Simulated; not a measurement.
# SnPt: a trial structure relaxed

Where does SnPt go from the start given, CuAu (L1_0) type (P4/mmm, No. 123)?

Computed with an electronic-structure code (DFT PBE, scalar-relativistic, plane waves, PAW, unless a step's input says otherwise).

**1. The starting structure**

Symmetry: P4/mmm, No. 123, tetragonal system. The conventional cell has a = 3.140 Å, b = 3.140 Å, c = 4.116 Å, α = 90.00°, β = 90.00°, γ = 90.00°. Around Sn (site symmetry 4/mmm) lie 8 Pt at 3.03 Å and 4 Sn at 3.14 Å. Pt (site symmetry 4/mmm) has 8 Sn at 3.03 Å and 4 Pt at 3.14 Å as nearest neighbours.

As a file:

```cif
data_structure
_symmetry_space_group_name_H-M 'P4/mmm'
_symmetry_Int_Tables_number 123
_cell_length_a 3.1401
_cell_length_b 3.1401
_cell_length_c 4.1158
_cell_angle_alpha 90.000
_cell_angle_beta 90.000
_cell_angle_gamma 90.000
_cell_volume 40.58
loop_
_atom_site_label
_atom_site_type_symbol
_atom_site_symmetry_multiplicity
_atom_site_Wyckoff_symbol
_atom_site_fract_x
_atom_site_fract_y
_atom_site_fract_z
_atom_site_occupancy
Sn1 Sn 1 d 0.50000 0.50000 0.50000 1
Pt1 Pt 1 a 0.00000 0.00000 0.00000 1
```

This is candidate A: CuAu (L1_0) type (P4/mmm, No. 123).

**2. A first look at the start (candidate A)**

Contents of input.yaml:

```yaml
crystal:
  lattice:
    - [3.1400993769, 0.0, 0.0]
    - [0.0, 3.1400993769, 0.0]
    - [0.0, 0.0, 4.1157731118]
  atoms:
    - { symbol: Sn, position: [0.5, 0.5, 0.5] }
    - { symbol: Pt, position: [0.0, 0.0, 0.0] }
basis:
  ecutwfc: 420
kpoints:
  mp_grid: { grid: [6, 6, 4] }
hamiltonian:
  xc: pbe
scf:
  occupations: { method: gaussian, width: 0.1 }
  lower_state_search: "off"
output:
  forces: true
  stress: true
  eigenvalues: true
```

Command:

```console
> dft run input.yaml --threads 1 --pin off --max-ram 2560MiB --backend cpu --events-out ev --progress --plain --runs-dir out
```

The log of the run, cut to the lines that bear on the results:

```text
[...]
SCF converged after 6 iterations
Free energy (F): -18547.414980 eV
[...]
E sigma→0 (E₀):  -18547.410678 eV
Entropy (-TS):   -0.008604 eV (-4.302 meV/atom)
Fermi energy:    15.866640 eV
[...]
--- Forces (eV/Å), atoms counted from 1 ---
  atom   1  Sn     0.00000000     0.00000000     0.00000000
  atom   2  Pt     0.00000000     0.00000000     0.00000000
[...]
--- Stress (GPa, compression-positive) ---
       -2.369515       0.000000       0.000000
        0.000000      -2.369515       0.000000
        0.000000       0.000000      -9.095082
  P = ⅓ Tr σ = -4.6114 GPa (-46.114 kbar)
--- Band table (eV; the first three rows and the last of 30) ---
  k-point 0: bands = ["-81.8854", "-36.1712", "-36.0943", "-36.0943", "-5.9186", "-5.7260", "-5.6033", "-5.6013", "-5.6013", "4.7123", "11.8863", "12.0662", "13.9987", "13.9987", "14.6224", "14.6476", "18.2020", "20.2995", "20.2995", "25.6486"]
[...]
```

Run time: 1.6 s. Hardware: 1 thread of Arm Neoverse V1, shared host; peak memory 0.3 GiB.

Read-out: pressure -4.6 GPa, largest force 0.00 eV/Å, gap on this mesh none (metal). Stress or forces are large, so a loose relaxation on a coarse mesh comes first.

**3. A loose first relaxation (candidate A)**

input.yaml, as its differences from that of step 2:

```diff
@@ -21 +21,6 @@
   eigenvalues: true
+relax:
+  adjacent_minimum: "off"
+  f_tol: 0.04
+  max_steps: 70
+  cell: { stress_tol: 0.4 }
```

Command:

```console
> dft run input.yaml --threads 1 --pin off --max-ram 2560MiB --backend cpu --events-out ev --progress --plain --runs-dir out
```

The log of the run:

```text
Warning: RAYON_NUM_THREADS=1 ignored (pool sized by the plan → 1); use --threads N
Engine: dft, aarch64-unknown-linux-gnu
Pseudopotentials: kind: paw
Pseudopotential: Sn, paw, valence charge 14, recommended cutoff 420 eV (normal), Sn.paw
Pseudopotential: Pt, paw, valence charge 18, recommended cutoff 420 eV (normal), Pt.paw
Functional definition: PBE
  parameter kappa = 0.804
  parameter beta = 0.06672455060314922
  exchange = pbe_x(kappa = kappa, mu = beta*pi^2/3)
  correlation = pbe_c(beta = beta)
Crystal: 2 atoms, lattice volume = 40.582 Å³
Basis set: ecut = 420 eV, 805 PW (Γ), exchange–correlation on 48×48×60 points (8 copies of the dense FFT grid, shifted against one another)
Bands: 20, of which v1, the nominal top of the filled ones, is band 16 counted from 1 (15 counted from 0)
Symmetry: 16 space group operations
Space group: P4/mmm (ITA 123), of the structure as read, at distance tolerance 3.4e-5 Å
k-points: 30 of 144
Non-local potential: Sn, projectors of the file, l = 0: 2, l = 1: 2, l = 2: 2, l = 3: 2
Non-local potential: Pt, projectors of the file, l = 0: 3, l = 1: 2, l = 2: 2, l = 3: 1
PAW form: soft (Blöchl's): semilocal exchange-correlation on the pseudo side does not see the compensation charge
PAW one-centre angular grid: Sn, 590 points (default); XC on 64 Gauss nodes
PAW one-centre angular grid: Pt, 590 points (default); XC on 64 Gauss nodes
Initial density: superposition of atomic densities (neutral atoms: chi_scale 0, normalization atom), corrected by the library's trained network
Initial wavefunctions: pseudopotential atomic-orbital guess
Functional: x = pbe(κ = 0.804, μ = 0.2195149727645171), c = pbe(β = 0.06672455060314922)
SCF iter   1: F=—  HF=-18547.416813 eV  |F-HF|=—  |Δ(HF+E_count)|=         —  Δρ=3.67e-3  dr2=8.61e-3  ethr=1.77e-3  ⟨swp⟩=5.6  Hψ=2609  notcnv=0
preconditioner: auto → Kerker (q_TF=auto, 2.622 Å⁻¹)  [metal: Δε(μ)=0.083 eV  Ē_g=15.627 eV  σ=0.100 eV  W_gap=0.43  n_scr=14 (ndim 8)  ℏωp=28.6 eV  f_vac=0.000  D(μ)=1.56/eV (n_scr^D=14)]
SCF iter   2: F=—  HF=-18547.415067 eV  |F-HF|=—  |Δ(HF+E_count)|=   1.75e-3  Δρ=1.48e-3  dr2=9.42e-4  ethr=2.69e-5  ⟨swp⟩=2.0  Hψ=980  notcnv=0
SCF iter   3: F=—  HF=-18547.415008 eV  |F-HF|=—  |Δ(HF+E_count)|=   5.87e-5  Δρ=6.09e-4  dr2=2.00e-4  ethr=2.95e-6  ⟨swp⟩=1.3  Hψ=617  notcnv=0
SCF iter   4: F=—  HF=-18547.414991 eV  |F-HF|=—  |Δ(HF+E_count)|=   1.72e-5  Δρ=1.29e-4  dr2=9.40e-6  ethr=6.26e-7  ⟨swp⟩=2.1  Hψ=737  notcnv=0
SCF iter   5: F=—  HF=-18547.414980 eV  |F-HF|=—  |Δ(HF+E_count)|=   1.10e-5  Δρ=3.90e-5  dr2=1.08e-6  ethr=2.94e-8  ⟨swp⟩=2.2  Hψ=838  notcnv=0
SCF iter   6: F=-18547.414980 eV  HF=-18547.414980 eV  |F-HF|=1.87e-8  |Δ(HF+E_count)|=   2.02e-7  Δρ=1.28e-5  dr2=7.57e-8  ethr=3.13e-10  ⟨swp⟩=3.8  Hψ=2532  notcnv=0
SCF 1 converged in 6 iterations: F = -18547.414980 eV  dr2 = 7.57e-8
relax step   1: F+E_penalty+E_count = -18547.41497966 eV  Δ(F+E_penalty+E_count) = +0.000e0 eV  max|allowed force component| = 2.367e-29 eV/Å  Δτ_max = 0.0000 Å  P = -4.611 GPa  Ω = 40.582 Å³  (6 SCF iters, dr2 threshold 1.00e-7 eV, accepted)
Crystal: 2 atoms, lattice volume = 38.092 Å³
Basis set: ecut = 420 eV, 757 PW (Γ), exchange–correlation on 48×48×60 points (8 copies of the dense FFT grid, shifted against one another)
Initial density: handed on by an earlier stage of this run
Initial wavefunctions: those handed on with the density
iter 1 solved again at ethr=9.82e-5 eV; its pass at ethr=3.10e-3 eV (dr2=3.14e-2 eV) is discarded
SCF iter   1: F=—  HF=-18547.488709 eV  |F-HF|=—  |Δ(HF+E_count)|=         —  Δρ=7.85e-3  dr2=3.06e-2  ethr=9.82e-5  ⟨swp⟩=1.7  Hψ=3352  notcnv=0
preconditioner: auto → Kerker (q_TF=auto, 2.650 Å⁻¹)  [metal: Δε(μ)=0.076 eV  Ē_g=16.049 eV  σ=0.100 eV  W_gap=0.36  n_scr=14 (ndim 8)  ℏωp=29.5 eV  f_vac=0.000  D(μ)=2.50/eV (n_scr^D=28)]
SCF iter   2: F=—  HF=-18547.483731 eV  |F-HF|=—  |Δ(HF+E_count)|=   4.98e-3  Δρ=3.05e-3  dr2=2.02e-3  ethr=9.58e-5  ⟨swp⟩=1.8  Hψ=656  notcnv=0
SCF iter   3: F=—  HF=-18547.483601 eV  |F-HF|=—  |Δ(HF+E_count)|=   1.29e-4  Δρ=1.41e-3  dr2=4.67e-4  ethr=6.31e-6  ⟨swp⟩=1.1  Hψ=606  notcnv=0
SCF iter   4: F=—  HF=-18547.483542 eV  |F-HF|=—  |Δ(HF+E_count)|=   5.97e-5  Δρ=1.98e-4  dr2=2.96e-5  ethr=1.46e-6  ⟨swp⟩=2.2  Hψ=1009  notcnv=0
SCF iter   5: F=—  HF=-18547.483539 eV  |F-HF|=—  |Δ(HF+E_count)|=   2.34e-6  Δρ=4.56e-5  dr2=1.26e-6  ethr=9.25e-8  ⟨swp⟩=2.0  Hψ=771  notcnv=0
SCF iter   6: F=-18547.483539 eV  HF=-18547.483539 eV  |F-HF|=6.38e-8  |Δ(HF+E_count)|=   3.06e-7  Δρ=1.55e-5  dr2=1.02e-7  ethr=6.25e-10  ⟨swp⟩=6.3  Hψ=2590  notcnv=0
SCF 2 converged in 6 iterations: F = -18547.483539 eV  dr2 = 1.02e-7
relax step   2: F+E_penalty+E_count = -18547.48353898 eV  Δ(F+E_penalty+E_count) = -6.856e-2 eV  max|allowed force component| = 1.006e-29 eV/Å  Δτ_max = 0.0000 Å  P = +2.394 GPa  Ω = 38.092 Å³  energy of the carried Pulay correction = +9.819e-4 eV  (6 SCF iters, dr2 threshold 2.00e-7 eV, accepted)
Crystal: 2 atoms, lattice volume = 38.217 Å³
Basis set: ecut = 420 eV, 749 PW (Γ), exchange–correlation on 48×48×60 points (8 copies of the dense FFT grid, shifted against one another)
iter 1 solved again at ethr=2.34e-5 eV; its pass at ethr=3.10e-3 eV (dr2=7.49e-3 eV) is discarded
SCF iter   1: F=—  HF=-18547.560260 eV  |F-HF|=—  |Δ(HF+E_count)|=         —  Δρ=6.88e-3  dr2=6.85e-3  ethr=2.34e-5  ⟨swp⟩=1.9  Hψ=3631  notcnv=0
preconditioner: auto → none  [insulator: Δε(μ)=0.143 eV  Ē_g=16.010 eV  σ=0.100 eV  W_gap=0.62  n_scr=14 (ndim 8)  ℏωp=29.4 eV  f_vac=0.000  D(μ)=1.39/eV (n_scr^D=6)  ε∞_Penn≈4.4]
SCF iter   2: F=—  HF=-18547.559173 eV  |F-HF|=—  |Δ(HF+E_count)|=   1.09e-3  Δρ=2.99e-3  dr2=1.14e-3  ethr=2.14e-5  ⟨swp⟩=1.0  Hψ=600  notcnv=0
SCF iter   3: F=—  HF=-18547.559147 eV  |F-HF|=—  |Δ(HF+E_count)|=   2.67e-5  Δρ=3.50e-4  dr2=1.41e-5  ethr=3.55e-6  ⟨swp⟩=1.9  Hψ=871  notcnv=0
SCF iter   4: F=—  HF=-18547.559135 eV  |F-HF|=—  |Δ(HF+E_count)|=   1.11e-5  Δρ=4.72e-5  dr2=4.55e-7  ethr=4.42e-8  ⟨swp⟩=2.4  Hψ=938  notcnv=0
iter 5 did not close the SCF: its close was put off for the readings that it lacked (scf_convergence_deferred on its scf_iter line)
SCF iter   5: F=-18547.559136 eV  HF=-18547.559136 eV  |F-HF|=4.07e-10  |Δ(HF+E_count)|=   1.07e-7  Δρ=8.05e-6  dr2=1.11e-8  ethr=1.42e-9  ⟨swp⟩=2.6  Hψ=1053  notcnv=0
SCF iter   6: F=-18547.559136 eV  HF=-18547.559136 eV  |F-HF|=6.04e-10  |Δ(HF+E_count)|=   3.70e-9  Δρ=1.94e-6  dr2=1.12e-9  ethr=3.45e-11  ⟨swp⟩=2.0  Hψ=2091  notcnv=0
SCF 3 converged in 6 iterations: F = -18547.559136 eV  dr2 = 1.12e-9
relax step   3: F+E_penalty+E_count = -18547.55913558 eV  Δ(F+E_penalty+E_count) = -7.560e-2 eV  max|allowed force component| = 3.353e-30 eV/Å  Δτ_max = 0.0000 Å  P = +1.812 GPa  Ω = 38.217 Å³  energy of the carried Pulay correction = +9.283e-4 eV  (6 SCF iters, dr2 threshold 2.00e-7 eV, accepted)
Crystal: 2 atoms, lattice volume = 38.426 Å³
Basis set: ecut = 420 eV, 755 PW (Γ), exchange–correlation on 48×48×60 points (8 copies of the dense FFT grid, shifted against one another)
iter 1 solved again at ethr=1.01e-5 eV; its pass at ethr=3.10e-3 eV (dr2=3.23e-3 eV) is discarded
SCF iter   1: F=—  HF=-18547.614374 eV  |F-HF|=—  |Δ(HF+E_count)|=         —  Δρ=4.46e-3  dr2=2.95e-3  ethr=1.01e-5  ⟨swp⟩=2.4  Hψ=4015  notcnv=0
preconditioner: auto → none  [insulator: Δε(μ)=0.169 eV  Ē_g=15.941 eV  σ=0.100 eV  W_gap=0.53  n_scr=14 (ndim 8)  ℏωp=29.3 eV  f_vac=0.000  D(μ)=0.79/eV (n_scr^D=6)  ε∞_Penn≈4.4]
SCF iter   2: F=—  HF=-18547.614309 eV  |F-HF|=—  |Δ(HF+E_count)|=   6.52e-5  Δρ=2.11e-3  dr2=6.00e-4  ethr=9.21e-6  ⟨swp⟩=1.0  Hψ=600  notcnv=0
SCF iter   3: F=—  HF=-18547.614384 eV  |F-HF|=—  |Δ(HF+E_count)|=   7.50e-5  Δρ=1.84e-4  dr2=6.02e-6  ethr=1.88e-6  ⟨swp⟩=1.1  Hψ=602  notcnv=0
SCF iter   4: F=—  HF=-18547.614389 eV  |F-HF|=—  |Δ(HF+E_count)|=   5.80e-6  Δρ=2.89e-5  dr2=1.61e-7  ethr=1.88e-8  ⟨swp⟩=2.0  Hψ=819  notcnv=0
iter 5 did not close the SCF: its close was put off for the readings that it lacked (scf_convergence_deferred on its scf_iter line)
SCF iter   5: F=-18547.614389 eV  HF=-18547.614389 eV  |F-HF|=7.28e-11  |Δ(HF+E_count)|=  8.73e-11  Δρ=5.86e-6  dr2=4.45e-9  ethr=5.04e-10  ⟨swp⟩=2.0  Hψ=1040  notcnv=0
SCF iter   6: F=-18547.614389 eV  HF=-18547.614389 eV  |F-HF|=1.35e-10  |Δ(HF+E_count)|=   1.54e-9  Δρ=1.34e-6  dr2=3.71e-10  ethr=1.39e-11  ⟨swp⟩=1.9  Hψ=1931  notcnv=0
SCF 4 converged in 6 iterations: F = -18547.614389 eV  dr2 = 3.71e-10
relax step   4: F+E_penalty+E_count = -18547.61438944 eV  Δ(F+E_penalty+E_count) = -5.525e-2 eV  max|allowed force component| = 3.353e-30 eV/Å  Δτ_max = 0.0000 Å  P = +0.958 GPa  Ω = 38.426 Å³  energy of the carried Pulay correction = +8.410e-4 eV  (6 SCF iters, dr2 threshold 2.00e-7 eV, accepted)
Crystal: 2 atoms, lattice volume = 38.782 Å³
iter 1 solved again at ethr=1.81e-6 eV; its pass at ethr=3.10e-3 eV (dr2=5.78e-4 eV) is discarded
SCF iter   1: F=—  HF=-18547.616032 eV  |F-HF|=—  |Δ(HF+E_count)|=         —  Δρ=1.43e-3  dr2=9.04e-4  ethr=1.81e-6  ⟨swp⟩=2.0  Hψ=3642  notcnv=0
eigensolver tolerance schedule calibrated: the retry pair's looser diagonalisation under-reported the residual by θ = 0.36 (0.11/decade); ethr = c·dr2/N_el runs at the constant in force after the calibration composes with the one it found (an armed cap, an earlier calibration), c = 8.1e-2
preconditioner: auto → none  [insulator: Δε(μ)=0.150 eV  Ē_g=15.875 eV  σ=0.100 eV  W_gap=0.58  n_scr=14 (ndim 8)  ℏωp=29.2 eV  f_vac=0.000  D(μ)=0.97/eV (n_scr^D=6)  ε∞_Penn≈4.4]
SCF iter   2: F=—  HF=-18547.615881 eV  |F-HF|=—  |Δ(HF+E_count)|=   1.51e-4  Δρ=5.47e-4  dr2=6.77e-5  ethr=1.81e-6  ⟨swp⟩=2.0  Hψ=731  notcnv=0
SCF iter   3: F=—  HF=-18547.615873 eV  |F-HF|=—  |Δ(HF+E_count)|=   7.67e-6  Δρ=1.36e-4  dr2=3.28e-6  ethr=1.71e-7  ⟨swp⟩=1.6  Hψ=648  notcnv=0
iter 4 did not close the SCF: its close was put off for the readings that it lacked (scf_convergence_deferred on its scf_iter line)
SCF iter   4: F=-18547.615874 eV  HF=-18547.615874 eV  |F-HF|=1.00e-8  |Δ(HF+E_count)|=   4.79e-7  Δρ=1.38e-5  dr2=4.39e-8  ethr=8.27e-9  ⟨swp⟩=2.1  Hψ=810  notcnv=0
iter 5 did not close the SCF: its close was put off for the readings that it lacked (scf_convergence_deferred on its scf_iter line)
SCF iter   5: F=-18547.615874 eV  HF=-18547.615874 eV  |F-HF|=1.23e-9  |Δ(HF+E_count)|=   1.11e-8  Δρ=2.26e-6  dr2=1.36e-9  ethr=1.11e-10  ⟨swp⟩=2.1  Hψ=972  notcnv=0
SCF iter   6: F=-18547.615874 eV  HF=-18547.615874 eV  |F-HF|=1.09e-11  |Δ(HF+E_count)|=  4.69e-10  Δρ=6.32e-7  dr2=5.85e-11  ethr=3.43e-12  ⟨swp⟩=1.7  Hψ=1821  notcnv=0
SCF 5 converged in 6 iterations: F = -18547.615874 eV  dr2 = 5.85e-11
relax step   5: F+E_penalty+E_count = -18547.61587364 eV  Δ(F+E_penalty+E_count) = -1.484e-3 eV  max|allowed force component| = 2.653e-29 eV/Å  Δτ_max = 0.0000 Å  P = -0.215 GPa  Ω = 38.782 Å³  energy of the carried Pulay correction = +6.972e-4 eV  (6 SCF iters, dr2 threshold 2.00e-7 eV, accepted)
Basis set: ecut = 420 eV, 755 PW (Γ), exchange–correlation on 48×48×48 points (8 copies of the dense FFT grid, shifted against one another)
Initial wavefunctions: pseudopotential atomic-orbital guess (no wavefunctions were taken with the density)
iter 1 solved again at ethr=2.10e-8 eV; its pass at ethr=3.10e-3 eV (dr2=6.72e-6 eV) is discarded
SCF iter   1: F=—  HF=-18547.616391 eV  |F-HF|=—  |Δ(HF+E_count)|=         —  Δρ=2.80e-4  dr2=2.91e-6  ethr=2.10e-8  ⟨swp⟩=4.2  Hψ=4494  notcnv=0
preconditioner: auto → none  [insulator: Δε(μ)=0.147 eV  Ē_g=15.877 eV  σ=0.100 eV  W_gap=0.56  n_scr=14 (ndim 8)  ℏωp=29.2 eV  f_vac=0.000  D(μ)=0.94/eV (n_scr^D=6)  ε∞_Penn≈4.4]
SCF iter   2: F=—  HF=-18547.616411 eV  |F-HF|=—  |Δ(HF+E_count)|=   1.99e-5  Δρ=1.34e-4  dr2=5.94e-7  ethr=9.09e-9  ⟨swp⟩=2.6  Hψ=1031  notcnv=0
SCF iter   3: F=—  HF=-18547.616420 eV  |F-HF|=—  |Δ(HF+E_count)|=   9.05e-6  Δρ=1.14e-5  dr2=6.95e-9  ethr=1.86e-9  ⟨swp⟩=2.0  Hψ=809  notcnv=0
iter 4 did not close the SCF: its close was put off for the readings that it lacked (scf_convergence_deferred on its scf_iter line)
SCF iter   4: F=-18547.616420 eV  HF=-18547.616420 eV  |F-HF|=7.46e-10  |Δ(HF+E_count)|=   6.88e-8  Δρ=1.71e-6  dr2=3.84e-10  ethr=2.17e-11  ⟨swp⟩=2.1  Hψ=954  notcnv=0
iter 5 did not close the SCF: its close was put off for the readings that it lacked (scf_convergence_deferred on its scf_iter line)
SCF iter   5: F=-18547.616420 eV  HF=-18547.616420 eV  |F-HF|=1.09e-11  |Δ(HF+E_count)|=  9.28e-10  Δρ=2.93e-7  dr2=1.28e-11  ethr=1.20e-12  ⟨swp⟩=2.0  Hψ=952  notcnv=0
SCF iter   6: F=-18547.616420 eV  HF=-18547.616420 eV  |F-HF|=3.64e-12  |Δ(HF+E_count)|=  2.18e-11  Δρ=4.99e-8  dr2=7.16e-13  ethr=1.00e-12  ⟨swp⟩=2.0  Hψ=1527  notcnv=0
SCF 6 converged in 6 iterations: F = -18547.616420 eV  dr2 = 7.16e-13
relax step   6: F+E_penalty+E_count = -18547.61642025 eV  Δ(F+E_penalty+E_count) = -5.466e-4 eV  max|allowed force component| = 2.574e-29 eV/Å  Δτ_max = 0.0000 Å  P = -0.211 GPa  Ω = 38.782 Å³  stress off target by 2.87e-1 GPa  SCF on the basis re-selected at this cell (its energy is not comparable with the rows above)  (6 SCF iters)
basis re-selected at this cell: Δ(F+E_penalty+E_count) = -5.466e-4 eV, ΔP = +0.005 GPa vs the last step (what re-selecting the basis moved, of the pressure what is left beyond the Pulay correction that the steps carried, after the strain that the cell walked since its last selection, with what the two solves' SCF thresholds leave and, on support functions, any second-order correction that the steps lacked; it is no measure of the basis error at this ecutwfc). The dense FFT grid was sized anew with the basis: this SCF ran on 24×24×24 points, the steps before it on 24×24×30, so part of this shift can come from that change (see relax.cell in the input reference). This SCF's stress stands 2.87e-1 GPa from its target on what of the cell is left free (relax.cell.stress_tol is 4.00e-1 GPa) and its largest allowed force component is 2.57e-29 eV/Å (relax.f_tol is 4.00e-2 eV/Å): within both
SCF converged after 6 iterations
Free energy (F): -18547.616420 eV
Harris-Foulkes:  -18547.616420 eV  (|F-HF|=3.64e-12)
Internal energy: -18547.611719 eV  (E = F + TS)
E sigma→0 (E₀):  -18547.614070 eV
Entropy (-TS):   -0.004701 eV (-2.351 meV/atom)
Fermi energy:    17.025476 eV
--- Per-component energies (eV) ---
  E_band       = -237.178467
  E_kinetic    = 826.709713
  E_local      = -2430.692457  (includes V_loc(G=0)·N_el)
  E_nonlocal   = 169.128142
  E_hartree    = 1122.037582
  E_xc         = -644.416068
  E_vxc        = -399.085132  (∫ρ·V_xc dr)
  E_paw        = -13592.615956  (= ΣΔE_a)
  E_vpaw       = -647.314097  (= ΣTr[D̂ρ^β])
  E_aug_tail   = 0.000206  (compensation charges beyond the density's cutoff)
  E_ewald      = -3997.762881
  E_smearing   = -0.004701  (= −TS)
  E_closure    = 0.000000  (closes the sum)
  Σ components = -18547.616420   (vs F -18547.616420, Δ=0.00e0)
--- Forces (eV/Å), atoms counted from 1 ---
  atom   1  Sn     0.00000000    -0.00000000     0.00000000
  atom   2  Pt    -0.00000000    -0.00000000     0.00000000
  max |Σ_I F_I| component: 4.32e-29 eV/Å
--- Stress (GPa, compression-positive) ---
       -0.286909      -0.000000      -0.000000
       -0.000000      -0.286909       0.000000
       -0.000000       0.000000      -0.058486
  P = ⅓ Tr σ = -0.2108 GPa (-2.108 kbar)
--- Band table (eV; the first three rows and the last of 30) ---
  k-point 0: bands = ["-81.1356", "-35.3946", "-35.3864", "-35.3864", "-4.7366", "-4.7010", "-4.5670", "-4.5670", "-4.5606", "5.4301", "12.8767", "12.9074", "14.7144", "14.7144", "14.8501", "18.3671", "19.4280", "19.4280", "21.4501", "26.1395"]
  k-point 1: bands = ["-81.1355", "-35.4030", "-35.3859", "-35.3859", "-4.7317", "-4.6462", "-4.5800", "-4.5800", "-4.5575", "6.2967", "12.2287", "12.9508", "14.0836", "14.0836", "14.8426", "15.6287", "21.1183", "21.1183", "23.9489", "25.3536"]
  k-point 2: bands = ["-81.1353", "-35.4114", "-35.3853", "-35.3853", "-4.7268", "-4.5930", "-4.5930", "-4.5911", "-4.5543", "8.2191", "9.6227", "13.0281", "13.6188", "13.6188", "14.8350", "15.4255", "24.0616", "24.0616", "24.6040", "25.2132"]
  k-point 29: bands = ["-81.1342", "-35.4116", "-35.4116", "-35.4063", "-4.6664", "-4.6494", "-4.6494", "-4.4941", "-4.4791", "11.5187", "11.5187", "11.5361", "13.1844", "15.4806", "15.6857", "19.2532", "19.2532", "19.2534", "19.2796", "20.3636"]
--- Relaxed structure (5 steps of the walk, 5 accepted, 1 SCFs on fresh bases) ---
  F+E_penalty+E_count = -18547.61642025 eV   max|allowed force component| = 2.574e-29 eV/Å   (the final SCF, on the basis selected at the relaxed cell)
  cell:  # Å, volume = 38.7824 Å³
    - [3.3357900234264206, -4.047612955803461e-33, 0.0]
    - [-4.047612955803461e-33, 3.3357900234264206, 0.0]
    - [0.0, 0.0, 3.4852778138536538]
  atoms:
    - { symbol: Sn, position: [0.5, 0.5, 0.5000000000000001] }
    - { symbol: Pt, position: [-4.6000055568828166e-35, 7.966155456580919e-36, 0.0] }
```

It took 10 s on 1 thread of Arm Neoverse V1, shared host; peak memory 0.32 GiB.

Relaxation path:

```csv
step,energy from step 1 (eV/cell),largest force component (eV/Å),pressure (GPa),volume (Å³)
1,0.0000,0.0000,-4.61,40.58
2,-0.0686,0.0000,2.39,38.09
3,-0.1442,0.0000,1.81,38.22
4,-0.1994,0.0000,0.96,38.43
5,-0.2009,0.0000,-0.22,38.78
6,-0.2014,0.0000,-0.21,38.78
```

Step 1 is the start. Step 6 repeats the geometry before it on a plane-wave basis chosen anew for that cell, so its energy need not be comparable with the rows above.

|  | before | after | change |
| --- | --- | --- | --- |
| a (Å) | 3.140 | 3.336 | +6.2 % |
| b (Å) | 3.140 | 3.336 | +6.2 % |
| c (Å) | 4.116 | 3.485 | -15.3 % |
| volume (Å³/atom) | 20.29 | 19.39 | -4.4 % |
| shortest distance (Å) | 3.027 | 2.933 | -3.1 % |
| space group (0.01 Å) | P4/mmm | P4/mmm | same |

Forces and stress were held to the start's 16 operations: a distortion of lower symmetry was not tested.

[end of part 1 of 3]
